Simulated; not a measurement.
**Pt: single points about a listed cell**

Aim: see how energy, forces, stress and gap of Pt answer to random distortions, distortions that keep the symmetry, other functionals. Nothing is relaxed unless a step says so.

Computed with an electronic-structure code (DFT PBE, scalar-relativistic, plane waves, PAW, unless a step's input says otherwise).

### Step 1. Starting point

The structure is cubic, space group Im-3m (No. 229). Conventional cell: a = 3.168 Å, b = 3.168 Å, c = 3.168 Å, α = 90.00°, β = 90.00°, γ = 90.00°. Pt (site symmetry m-3m) is surrounded by 8 Pt at 2.74 Å.

Structure file:

```xyz
1
Lattice="-1.5842 1.5842 1.5842 1.5842 -1.5842 1.5842 1.5842 1.5842 -1.5842" Properties=species:S:1:pos:R:3 pbc="T T T"
Pt    0.0000    0.0000    0.0000
```

The structure comes from the Materials Project (structure only).

### Step 2. Random moves and strain, cell strained

The change: strain xx, yy, zz, yz, xz, xy = +0.0, -0.8, -0.5, -0.5, +1.0, -0.5 %.

Contents of input.yaml:

```yaml
crystal:
  lattice:
    - [-1.576536533, 1.5719739794, 1.5528366018]
    - [1.608220933, -1.5872775446, 1.599824567]
    - [1.5602824358, 1.5710234474, -1.568140167]
  atoms:
    - { symbol: Pt, position: [0.0, 0.0, 0.0] }
basis:
  ecutwfc: 420
kpoints:
  mp_grid: { grid: [16, 16, 16] }
hamiltonian:
  xc: pbe
scf:
  occupations: { method: gaussian, width: 0.1 }
output:
  forces: true
  stress: true
  eigenvalues: true
```

Started as:

```
> dft run input.yaml --threads 1 --pin off --max-ram 1331MiB --backend cpu --events-out ev --progress --plain --runs-dir out
```

The log of the run:

```text
Warning: RAYON_NUM_THREADS=1 ignored (pool sized by the plan → 1); use --threads N
Engine: dft, x86_64-unknown-linux-gnu
Pseudopotentials: kind: paw
Pseudopotential: Pt, paw, valence charge 18, recommended cutoff 420 eV (normal), Pt.paw
Functional definition: PBE
  parameter kappa = 0.804
  parameter beta = 0.06672455060314922
  exchange = pbe_x(kappa = kappa, mu = beta*pi^2/3)
  correlation = pbe_c(beta = beta)
Crystal: 1 atoms, lattice volume = 15.696 Å³
Basis set: ecut = 420 eV, 321 PW (Γ), exchange–correlation on 40×40×40 points (8 copies of the dense FFT grid, shifted against one another)
Bands: 13, of which v1, the nominal top of the filled ones, is band 9 counted from 1 (8 counted from 0)
Symmetry: 2 space group operations
Space group: P-1 (ITA 2), of the structure as read, at distance tolerance 2.5e-5 Å
k-points: 2052 of 4096
Non-local potential: Pt, projectors of the file, l = 0: 3, l = 1: 2, l = 2: 2, l = 3: 1
PAW form: soft (Blöchl's): semilocal exchange-correlation on the pseudo side does not see the compensation charge
PAW one-centre angular grid: Pt, 590 points (default); XC on 64 Gauss nodes
Initial density: superposition of atomic densities (neutral atoms: chi_scale 0, normalization atom), corrected by the library's trained network
Initial wavefunctions: pseudopotential atomic-orbital guess
Functional: x = pbe(κ = 0.804, μ = 0.2195149727645171), c = pbe(β = 0.06672455060314922)
SCF iter   1: F=—  HF=-12522.906941 eV  |F-HF|=—  |Δ(HF+E_count)|=         —  Δρ=3.70e-3  dr2=7.33e-4  ethr=1.77e-3  ⟨swp⟩=5.0  Hψ=146772  notcnv=0
preconditioner: auto → none  [metal: Δε(μ)=0.004 eV  Ē_g=13.696 eV  σ=0.100 eV  W_gap=0.02  n_scr=2 (ndim 8)  ℏωp=29.6 eV  f_vac=0.000  D(μ)=1.56/eV (n_scr^D=18)  sad-step TF]
SCF iter   2: F=—  HF=-12522.907321 eV  |F-HF|=—  |Δ(HF+E_count)|=   3.80e-4  Δρ=2.00e-3  dr2=1.59e-4  ethr=4.07e-6  ⟨swp⟩=1.8  Hψ=48716  notcnv=0
SCF iter   3: F=—  HF=-12522.907531 eV  |F-HF|=—  |Δ(HF+E_count)|=   2.09e-4  Δρ=4.26e-4  dr2=1.94e-5  ethr=8.84e-7  ⟨swp⟩=2.1  Hψ=33533  notcnv=0
SCF iter   4: F=—  HF=-12522.907529 eV  |F-HF|=—  |Δ(HF+E_count)|=   1.80e-6  Δρ=6.28e-5  dr2=1.91e-7  ethr=1.08e-7  ⟨swp⟩=2.0  Hψ=36790  notcnv=0
iter 5 did not close the SCF: its close was put off for the readings that it lacked (scf_convergence_deferred on its scf_iter line)
SCF iter   5: F=-12522.907529 eV  HF=-12522.907529 eV  |F-HF|=8.82e-9  |Δ(HF+E_count)|=   1.77e-7  Δρ=2.02e-5  dr2=2.78e-8  ethr=1.06e-9  ⟨swp⟩=2.5  Hψ=43688  notcnv=0
SCF iter   6: F=-12522.907529 eV  HF=-12522.907529 eV  |F-HF|=1.27e-9  |Δ(HF+E_count)|=   1.05e-9  Δρ=3.81e-6  dr2=2.05e-9  ethr=1.54e-10  ⟨swp⟩=2.2  Hψ=96485  notcnv=0
SCF 1 converged in 6 iterations: F = -12522.907529 eV  dr2 = 2.05e-9
SCF converged after 6 iterations
Free energy (F): -12522.907529 eV
Harris-Foulkes:  -12522.907529 eV  (|F-HF|=1.27e-9)
Internal energy: -12522.899713 eV  (E = F + TS)
E sigma→0 (E₀):  -12522.903621 eV
Entropy (-TS):   -0.007816 eV (-7.816 meV/atom)
Fermi energy:    22.019469 eV
--- Per-component energies (eV) ---
  E_band       = -146.087194
  E_kinetic    = 637.609416
  E_local      = -1515.194640  (includes V_loc(G=0)·N_el)
  E_nonlocal   = 200.091868
  E_hartree    = 561.329224
  E_xc         = -261.651267
  E_vxc        = -302.658898  (∫ρ·V_xc dr)
  E_paw        = -9454.087123  (= ΣΔE_a)
  E_vpaw       = -288.595454  (= ΣTr[D̂ρ^β])
  E_aug_tail   = 0.000193  (compensation charges beyond the density's cutoff)
  E_ewald      = -2690.997383
  E_smearing   = -0.007816  (= −TS)
  E_closure    = 0.000000  (closes the sum)
  Σ components = -12522.907529   (vs F -12522.907529, Δ=0.00e0)
--- Forces (eV/Å), atoms counted from 1 ---
  atom   1  Pt     0.00000000     0.00000000     0.00000000
  max |Σ_I F_I| component: 0.00e0 eV/Å
--- Stress (GPa, compression-positive) ---
        2.808689       1.250065      -2.781341
        1.250065       2.016360       1.145178
       -2.781341       1.145178       2.251987
  P = ⅓ Tr σ = 2.3590 GPa (23.590 kbar)
--- Band table (eV; the first three rows and the last of 2052) ---
  k-point 0: bands = ["-76.1141", "-30.1341", "-30.1333", "-30.1316", "12.4104", "18.3251", "18.3791", "18.6733", "20.9463", "21.0186", "38.8322", "39.0340", "39.2880"]
  k-point 1: bands = ["-76.1129", "-30.1504", "-30.1395", "-30.1317", "12.5734", "18.3138", "18.4871", "18.6474", "20.8768", "21.0004", "38.9746", "39.1848", "39.4526"]
  k-point 2: bands = ["-76.1095", "-30.1982", "-30.1565", "-30.1313", "13.0443", "18.2190", "18.5250", "18.9102", "20.6816", "21.0008", "39.1390", "39.4232", "39.9979"]
  k-point 2051: bands = ["-76.0588", "-30.4771", "-30.4555", "-30.4107", "15.8327", "15.8351", "22.3403", "22.5777", "22.6501", "29.5478", "29.6992", "29.7892", "34.8912"]
```

Wall time 42 s (1 thread of an x86-64 CPU, shared host); peak memory 0.68 GiB.

### Step 3. A distortion that keeps the symmetry

What differs from the listed cell: strain xx, yy, zz, yz, xz, xy = -0.2, -0.2, -0.2, +0.0, +0.0, +0.0 %.

Contents of input.yaml:

```yaml
crystal:
  lattice:
    - [-1.580893138, 1.580893138, 1.580893138]
    - [1.580893138, -1.580893138, 1.580893138]
    - [1.580893138, 1.580893138, -1.580893138]
  atoms:
    - { symbol: Pt, position: [0.0, 0.0, 0.0] }
basis:
  ecutwfc: 420
kpoints:
  mp_grid: { grid: [18, 18, 18] }
hamiltonian:
  xc: pbe
scf:
  occupations: { method: gaussian, width: 0.1 }
output:
  forces: true
  stress: true
  eigenvalues: true
```

Started as:

```
> dft run input.yaml --threads 1 --pin off --max-ram 1331MiB --backend cpu --events-out ev --progress --plain --runs-dir out
```

The log of the run:

```text
Warning: RAYON_NUM_THREADS=1 ignored (pool sized by the plan → 1); use --threads N
[... 8 set-up lines as earlier in the session ...]
Crystal: 1 atoms, lattice volume = 15.804 Å³
Basis set: ecut = 420 eV, 321 PW (Γ), exchange–correlation on 40×40×40 points (8 copies of the dense FFT grid, shifted against one another)
Bands: 13, of which v1, the nominal top of the filled ones, is band 9 counted from 1 (8 counted from 0)
Symmetry: 48 space group operations
Space group: Im-3m (ITA 229), of the structure as read, at distance tolerance 2.5e-5 Å
k-points: 195 of 5832
[... 6 set-up lines as earlier in the session ...]
SCF iter   1: F=—  HF=-12522.924463 eV  |F-HF|=—  |Δ(HF+E_count)|=         —  Δρ=3.66e-3  dr2=6.25e-4  ethr=1.77e-3  ⟨swp⟩=5.0  Hψ=13913  notcnv=0
preconditioner: auto → none  [metal: Δε(μ)=0.023 eV  Ē_g=13.626 eV  σ=0.100 eV  W_gap=0.13  n_scr=0 (ndim 8)  ℏωp=29.5 eV  f_vac=0.000  D(μ)=0.68/eV (n_scr^D=0)]
SCF iter   2: F=—  HF=-12522.924887 eV  |F-HF|=—  |Δ(HF+E_count)|=   4.24e-4  Δρ=1.83e-3  dr2=1.20e-4  ethr=3.47e-6  ⟨swp⟩=2.4  Hψ=5323  notcnv=0
SCF iter   3: F=—  HF=-12522.925016 eV  |F-HF|=—  |Δ(HF+E_count)|=   1.29e-4  Δρ=8.33e-4  dr2=2.26e-5  ethr=6.69e-7  ⟨swp⟩=2.6  Hψ=3735  notcnv=0
SCF iter   4: F=—  HF=-12522.925055 eV  |F-HF|=—  |Δ(HF+E_count)|=   3.94e-5  Δρ=4.27e-5  dr2=9.62e-8  ethr=1.25e-7  ⟨swp⟩=2.1  Hψ=3411  notcnv=0
iter 5 did not close the SCF: its close was put off for the readings that it lacked (scf_convergence_deferred on its scf_iter line)
SCF iter   5: F=-12522.925055 eV  HF=-12522.925055 eV  |F-HF|=4.66e-10  |Δ(HF+E_count)|=   3.85e-8  Δρ=8.17e-6  dr2=2.17e-9  ethr=5.35e-10  ⟨swp⟩=2.5  Hψ=4000  notcnv=0
SCF iter   6: F=-12522.925055 eV  HF=-12522.925055 eV  |F-HF|=4.73e-11  |Δ(HF+E_count)|=  8.11e-10  Δρ=8.44e-7  dr2=9.29e-11  ethr=1.20e-11  ⟨swp⟩=1.9  Hψ=7920  notcnv=0
SCF 1 converged in 6 iterations: F = -12522.925055 eV  dr2 = 9.29e-11
SCF converged after 6 iterations
Free energy (F): -12522.925055 eV
Harris-Foulkes:  -12522.925055 eV  (|F-HF|=4.73e-11)
Internal energy: -12522.921697 eV  (E = F + TS)
E sigma→0 (E₀):  -12522.923376 eV
Entropy (-TS):   -0.003358 eV (-3.358 meV/atom)
Fermi energy:    21.826241 eV
--- Per-component energies (eV) ---
  E_band       = -149.259409
  E_kinetic    = 637.317043
  E_local      = -1523.831672  (includes V_loc(G=0)·N_el)
  E_nonlocal   = 200.067289
  E_hartree    = 564.128091
  E_xc         = -261.548486
  E_vxc        = -302.518899  (∫ρ·V_xc dr)
  E_paw        = -9454.054593  (= ΣΔE_a)
  E_vpaw       = -288.549944  (= ΣTr[D̂ρ^β])
  E_aug_tail   = 0.000197  (compensation charges beyond the density's cutoff)
  E_ewald      = -2684.999567
  E_smearing   = -0.003358  (= −TS)
  E_closure    = 0.000000  (closes the sum)
  Σ components = -12522.925055   (vs F -12522.925055, Δ=0.00e0)
--- Forces (eV/Å), atoms counted from 1 ---
  atom   1  Pt    -0.00000000     0.00000000     0.00000000
  max |Σ_I F_I| component: 3.70e-32 eV/Å
--- Stress (GPa, compression-positive) ---
        0.225869      -0.000000       0.000000
        0.000000       0.225869      -0.000000
       -0.000000       0.000000       0.225869
  P = ⅓ Tr σ = 0.2259 GPa (2.259 kbar)
--- Band table (eV; the first three rows and the last of 195) ---
  k-point 0: bands = ["-76.2988", "-30.3212", "-30.3212", "-30.3212", "12.2801", "18.2968", "18.2968", "18.2968", "20.7854", "20.7854", "38.8531", "38.8531", "38.8531"]
  k-point 1: bands = ["-76.2979", "-30.3338", "-30.3256", "-30.3211", "12.4066", "18.2473", "18.2972", "18.3977", "20.7205", "20.7887", "38.9129", "38.9552", "39.0357"]
  k-point 2: bands = ["-76.2954", "-30.3701", "-30.3383", "-30.3208", "12.7752", "18.1077", "18.2910", "18.6957", "20.5648", "20.8004", "39.0075", "39.1020", "39.5705"]
  k-point 194: bands = ["-76.2456", "-30.6273", "-30.6273", "-30.6273", "15.7017", "15.7017", "22.3116", "22.3116", "22.3116", "29.4563", "29.4563", "29.4563", "34.5769"]
```

Run time: 3.3 s. Hardware: 1 thread of an x86-64 CPU, shared host; peak memory 0.32 GiB.

### Step 4. Another functional, on a distorted cell: r2SCAN

What differs from the listed cell: strain xx, yy, zz, yz, xz, xy = -1.1, -1.1, -1.1, +0.0, +0.0, +0.0 %.

Contents of input.yaml:

```yaml
crystal:
  lattice:
    - [-1.5666826846, 1.5666826846, 1.5666826846]
    - [1.5666826846, -1.5666826846, 1.5666826846]
    - [1.5666826846, 1.5666826846, -1.5666826846]
  atoms:
    - { symbol: Pt, position: [0.0, 0.0, 0.0] }
basis:
  ecutwfc: 500
kpoints:
  mp_grid: { grid: [18, 18, 18] }
hamiltonian:
  xc: r2scan
scf:
  occupations: { method: gaussian, width: 0.1 }
output:
  forces: true
  stress: true
  eigenvalues: true
```

Started as:

```
> dft run input.yaml --threads 1 --pin off --max-ram 1331MiB --backend cpu --events-out ev --progress --plain --runs-dir out
```

The log of the run:

```text
Warning: RAYON_NUM_THREADS=1 ignored (pool sized by the plan → 1); use --threads N
[... 2 set-up lines as earlier in the session ...]
Pseudopotential: Pt, paw, valence charge 18, recommended cutoff 500 eV (meta_gga), Pt.paw
Functional definition: r2SCAN
  parameter k0 = 0.174
  parameter k1 = 0.065
  parameter a1 = 4.9479
  exchange = r2scan_x(k0 = k0, k1 = k1, a1 = a1)
  correlation = r2scan_c
Crystal: 1 atoms, lattice volume = 15.382 Å³
Basis set: ecut = 500 eV, 381 PW (Γ), exchange–correlation on 80×80×80 points (64 copies of the dense FFT grid, shifted against one another)
Bands: 13, of which v1, the nominal top of the filled ones, is band 9 counted from 1 (8 counted from 0)
[... 2 set-up lines as earlier in the session ...]
k-points: 195 of 5832
[... 2 set-up lines as earlier in the session ...]
PAW frozen core: Pt, regenerated for the run's functional (the file was generated under x = pbe(κ = 0.804, μ = 0.2195149727645171), c = pbe(β = 0.06672455060314922))
PAW one-centre angular grid: Pt, 590 points (default); XC on 160 Gauss nodes
[... 2 set-up lines as earlier in the session ...]
Functional: x = r2scan, c = r2scan; τ floored in thin density (d = 2e-4 eV/Å³)
SCF iter   1: F=—  HF=-12536.696704 eV  |F-HF|=—  |Δ(HF+E_count)|=         —  Δρ=1.50e-2  dr2=2.84e-2  dr2_τ=1.79e-2  ethr=1.77e-3  ⟨swp⟩=5.0  Hψ=13791  notcnv=0
preconditioner: auto → none  [metal: Δε(μ)=0.020 eV  Ē_g=14.626 eV  σ=0.100 eV  W_gap=0.11  n_scr=0 (ndim 8)  ℏωp=29.9 eV  f_vac=0.000  D(μ)=0.63/eV (n_scr^D=0)]
SCF iter   2: F=—  HF=-12536.701415 eV  |F-HF|=—  |Δ(HF+E_count)|=   4.71e-3  Δρ=5.52e-3  dr2=1.46e-3  dr2_τ=1.55e-3  ethr=1.58e-4  ⟨swp⟩=2.3  Hψ=5758  notcnv=0  defer=18
SCF iter   3: F=—  HF=-12536.701873 eV  |F-HF|=—  |Δ(HF+E_count)|=   4.58e-4  Δρ=2.76e-3  dr2=3.30e-4  dr2_τ=2.65e-5  ethr=8.12e-6  ⟨swp⟩=2.6  Hψ=4054  notcnv=0  defer=18
SCF iter   4: F=—  HF=-12536.702025 eV  |F-HF|=—  |Δ(HF+E_count)|=   1.52e-4  Δρ=4.53e-4  dr2=7.96e-6  dr2_τ=2.42e-6  ethr=1.83e-6  ⟨swp⟩=2.2  Hψ=3481  notcnv=0  defer=18
SCF iter   5: F=—  HF=-12536.702035 eV  |F-HF|=—  |Δ(HF+E_count)|=   1.04e-5  Δρ=5.94e-5  dr2=2.05e-7  dr2_τ=6.27e-8  ethr=4.42e-8  ⟨swp⟩=2.1  Hψ=4149  notcnv=0  defer=18
SCF iter   6: F=-12536.702036 eV  HF=-12536.702036 eV  |F-HF|=2.87e-9  |Δ(HF+E_count)|=   5.11e-7  Δρ=1.77e-5  dr2=1.26e-8  dr2_τ=2.04e-8  ethr=5.56e-10  ⟨swp⟩=5.7  Hψ=11703  notcnv=0
SCF 1 converged in 6 iterations: F = -12536.702036 eV  dr2 = 1.26e-8
SCF converged after 6 iterations
Free energy (F): -12536.702036 eV
Harris-Foulkes:  -12536.702036 eV  (|F-HF|=2.87e-9)
Internal energy: -12536.699025 eV  (E = F + TS)
E sigma→0 (E₀):  -12536.700531 eV
Entropy (-TS):   -0.003011 eV (-3.011 meV/atom)
Fermi energy:    22.370158 eV
--- Per-component energies (eV) ---
  E_band       = -155.438507
  E_kinetic    = 638.433875
  E_local      = -1493.007152  (includes V_loc(G=0)·N_el)
  E_nonlocal   = 202.334658
  E_hartree    = 555.427201
  E_xc         = -250.217905
  E_vxc        = -337.603662  (∫ρ·V_xc dr)
  E_paw        = -9480.084750  (= ΣΔE_a)
  E_vpaw       = -297.992122  (= ΣTr[D̂ρ^β])
  E_aug_tail   = 0.000154  (compensation charges beyond the density's cutoff)
  E_vtau       = 21.539262  (kinetic-family band-sum trace: ∫τ·v_τ [+ j·A + Jᵃ·Aᵃ] dr)
  E_ewald      = -2709.353612
  E_core_change = -0.231494  (= ΣΔE_core)
  E_smearing   = -0.003011  (= −TS)
  E_closure    = 0.000000  (closes the sum)
  Σ components = -12536.702036   (vs F -12536.702036, Δ=0.00e0)
--- Forces (eV/Å), atoms counted from 1 ---
  atom   1  Pt    -0.00000000     0.00000000     0.00000000
  max |Σ_I F_I| component: 1.40e-31 eV/Å
--- Stress (GPa, compression-positive) ---
        1.405434       0.000000      -0.000000
       -0.000000       1.405434       0.000000
        0.000000       0.000000       1.405434
  P = ⅓ Tr σ = 1.4054 GPa (14.054 kbar)
--- Band table (eV; the first three rows and the last of 195) ---
  k-point 0: bands = ["-77.8897", "-31.2785", "-31.2785", "-31.2785", "12.3214", "18.5567", "18.5567", "18.5567", "21.1583", "21.1583", "40.2651", "40.2651", "40.2651"]
  k-point 1: bands = ["-77.8885", "-31.2935", "-31.2837", "-31.2784", "12.4568", "18.5034", "18.5575", "18.6658", "21.0888", "21.1617", "40.3312", "40.3838", "40.4612"]
  k-point 2: bands = ["-77.8852", "-31.3367", "-31.2987", "-31.2781", "12.8508", "18.3532", "18.5521", "18.9883", "20.9226", "21.1736", "40.4429", "40.5773", "41.0357"]
  k-point 194: bands = ["-77.8209", "-31.6409", "-31.6409", "-31.6409", "15.7343", "15.7343", "22.9109", "22.9109", "22.9109", "30.5122", "30.5122", "30.5122", "36.2435"]
```

Run time: 7.8 s. Hardware: 1 thread of an x86-64 CPU, shared host; peak memory 0.37 GiB.

### Step 5. Summary of results

```
step                                             case  energy (meV/atom)  pressure (GPa)  largest force (eV/Å)  gap on the mesh (eV)
   2           random moves and strain, cell strained               +0.0             2.4                  0.00                  0.00
   3             a distortion that keeps the symmetry             -19.8*             0.2                  0.00                  0.00
   4  another functional, on a distorted cell: r2SCAN                n/a             1.4                  0.00                  0.00
```

Energies are counted from step 2, with the smearing taken to zero; a star marks another k mesh, which can shift energies by itself, so starred rows don't rank against the others. Other atoms or functionals have another zero of energy (n/a). A gap of 0.00 means none on the mesh at this level.

With one atom in the cell, moving it shifts the whole crystal, so no force arises from that. The distorted cells of the listed formula and level show no gap on the mesh. Spin-orbit coupling is left out for Pt.
